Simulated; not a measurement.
# AlGa3N4: other elements on the same sites, part 3 of 3

The structure type of AlGa3N4 is kept and its elements are changed: Ga → Tl, N → P. Wanted are volume, gap and formation energy of each.

DFT r2SCAN, scalar-relativistic, plane waves, PAW. The steps go on from the part before.

### 6 Relaxing cell and atoms (AlTl3P4)

Input file input.yaml:

```yaml
crystal:
  lattice:
    - [5.8912218738, 0.0, 0.0]
    - [0.0, 5.8912218738, 0.0]
    - [0.0, 0.0, 5.8912218738]
  atoms:
    - { symbol: Al, position: [0.0, 0.0, 0.0] }
    - { symbol: Tl, position: [0.5, 0.5, 0.0] }
    - { symbol: Tl, position: [0.5, 0.0, 0.5] }
    - { symbol: Tl, position: [0.0, 0.5, 0.5] }
    - { symbol: P, position: [0.7650725926, 0.7650725926, 0.2349274074] }
    - { symbol: P, position: [0.7650725926, 0.2349274074, 0.7650725926] }
    - { symbol: P, position: [0.2349274074, 0.7650725926, 0.7650725926] }
    - { symbol: P, position: [0.2349274074, 0.2349274074, 0.2349274074] }
basis:
  ecutwfc: 500
kpoints:
  mp_grid: { grid: [6, 6, 6] }
hamiltonian:
  xc: r2scan
scf:
  occupations: { method: gaussian, width: 0.01 }
output:
  forces: true
  stress: true
  eigenvalues: true
relax:
  adjacent_minimum: "off"
  f_tol: 0.01
  max_steps: 60
  cell: { stress_tol: 0.1 }
```

Started as:

```console
$ dft run input.yaml --threads 2 --pin off --max-ram 5120MiB --backend cpu --events-out ev --progress --plain --runs-dir out
```

What it wrote, shortened:

```text
Warning: RAYON_NUM_THREADS=2 ignored (pool sized by the plan → 2); use --threads N
[...]
Pseudopotentials: kind: paw
Pseudopotential: Al, paw, valence charge 3, recommended cutoff 500 eV (meta_gga), Al.paw
Pseudopotential: Tl, paw, valence charge 13, recommended cutoff 500 eV (meta_gga), Tl.paw
Pseudopotential: P, paw, valence charge 5, recommended cutoff 500 eV (meta_gga), P.paw
Functional definition: r2SCAN
[...]
Crystal: 8 atoms, lattice volume = 204.464 Å³
[...]
    - [0.0, 0.0, 5.8912218738]
  atoms:
    - { symbol: Al, position: [0.0, 0.0, 0.0] }
    - { symbol: Tl, position: [0.5, 0.5, 0.0] }
    - { symbol: Tl, position: [0.5, 0.0, 0.5] }
    - { symbol: Tl, position: [0.0, 0.5, 0.5] }
    - { symbol: P, position: [0.7650725926, 0.7650725926, 0.23492740740000004] }
    - { symbol: P, position: [0.7650725926, 0.23492740740000004, 0.7650725926] }
    - { symbol: P, position: [0.23492740740000004, 0.7650725926, 0.7650725926] }
    - { symbol: P, position: [0.23492740740000004, 0.23492740740000004, 0.23492740740000004] }
```

Wall time 56 s (2 threads of Intel Xeon at 2.50GHz (Skylake/Cascade Lake), shared host); peak memory 0.83 GiB.

Relaxation path:

```
step  energy from step 1 (eV/cell)  largest force component (eV/Å)  pressure (GPa)  volume (Å³)
   1                        0.0000                          0.0056           -0.06       204.46
   2                        0.0000                          0.0056           -0.06       204.46
```

Step 1 is the start. Step 2 repeats the geometry before it on a plane-wave basis chosen anew for that cell, so its energy need not be comparable with the rows above.

|  | before | after | change |
| --- | --- | --- | --- |
| a (Å) | 5.891 | 5.891 | 0.0 % |
| b (Å) | 5.891 | 5.891 | 0.0 % |
| c (Å) | 5.891 | 5.891 | 0.0 % |
| volume (Å³/atom) | 25.56 | 25.56 | 0.0 % |
| shortest distance (Å) | 2.397 | 2.397 | 0.0 % |
| space group (0.01 Å) | P-43m | P-43m | same |

The run keeps the 24 symmetry operations of the start, so it could not have lowered the symmetry.

### 7 Band edges over the zone (AlTl3P4)

input.yaml, as its differences from that of step 6:

```diff
@@ -18,2 +18,3 @@
   mp_grid: { grid: [6, 6, 6] }
+  band_path: { path: [VBM, CBM], npoints: 2 }
 hamiltonian:
@@ -26,6 +27,7 @@
   eigenvalues: true
-relax:
-  adjacent_minimum: "off"
-  f_tol: 0.01
-  max_steps: 60
-  cell: { stress_tol: 0.1 }
+checkpoint:
+  read: start.run
+  write: ck
+  compress: false
+  write_wavefunctions: false
+  write_every: 100000
```

Started as:

```console
$ dft run input.yaml --threads 2 --pin off --max-ram 5120MiB --backend cpu --events-out ev --progress --plain --runs-dir out
```

What it wrote, shortened:

```text
[...]
SCF converged after 3 iterations
Free energy (F): -37953.298143 eV
[...]
E sigma→0 (E₀):  -37953.298143 eV
Fermi energy:    6.517791 eV
[...]
--- Forces (eV/Å), atoms counted from 1 ---
  atom   1  Al    -0.00000000     0.00000000    -0.00000000
  atom   2  Tl    -0.00000000    -0.00000000     0.00000000
  atom   3  Tl    -0.00000000     0.00000000     0.00000000
  atom   4  Tl    -0.00000000    -0.00000000    -0.00000000
  atom   5  P     -0.00557169    -0.00557169     0.00557169
  atom   6  P     -0.00557169     0.00557169    -0.00557169
  atom   7  P      0.00557169    -0.00557169    -0.00557169
  atom   8  P      0.00557169     0.00557169     0.00557169
[...]
--- Stress (GPa, compression-positive) ---
       -0.063430      -0.000000       0.000000
        0.000000      -0.063430      -0.000000
        0.000000      -0.000000      -0.063430
  P = ⅓ Tr σ = -0.0634 GPa (-0.634 kbar)
--- Band table (eV; the first three rows and the last of 20) ---
[...]
```

Wall time 64 s (2 threads of Intel Xeon at 2.50GHz (Skylake/Cascade Lake), shared host); peak memory 0.82 GiB.

The edges found: valence top at (0.000, 0.000, 0.000), conduction bottom at (0.000, 0.000, 0.000), gap 0.289 eV.

### 8 Comparison

Lengths are those of the vectors of the cell that was run:

```csv
swap,formula,volume (Å³/atom),a (Å),b (Å),c (Å),gap (eV),space group,ΔH_f (eV/atom)
none,AlGa3N4,11.13,4.465,4.465,4.465,2.82 d,P-43m (215),-0.886
"Ga → Tl, N → P",AlTl3P4,25.56,5.891,5.891,5.891,0.29 d,P-43m (215),-0.059
```

Lengths are those of the computed cell. Gaps are Kohn-Sham gaps over the whole zone (d direct, i indirect). Formation energies count from the elements' standard states in the same functional (gases as molecules), at zero temperature and without zero-point motion.

### 9 Summary of results

What follows sums up all 3 parts.

| quantity | value |
| --- | --- |
| Ga → Tl, N → P (AlTl3P4) | 25.56 Å³/atom, gap 0.29 eV, ΔH_f -0.06 eV/atom |

What this shows: The volume per atom moves by +129.6 % with Ga → Tl, N → P. Both keep a gap; it moves in AlTl3P4, from 2.82 to 0.29 eV. AlGa3N4 has the lowest formation energy in this structure (-0.89 eV/atom). A negative value alone does not show stability: other structures and competing compounds were not computed. These runs have no spin-orbit coupling; with Tl it would split and shift bands.
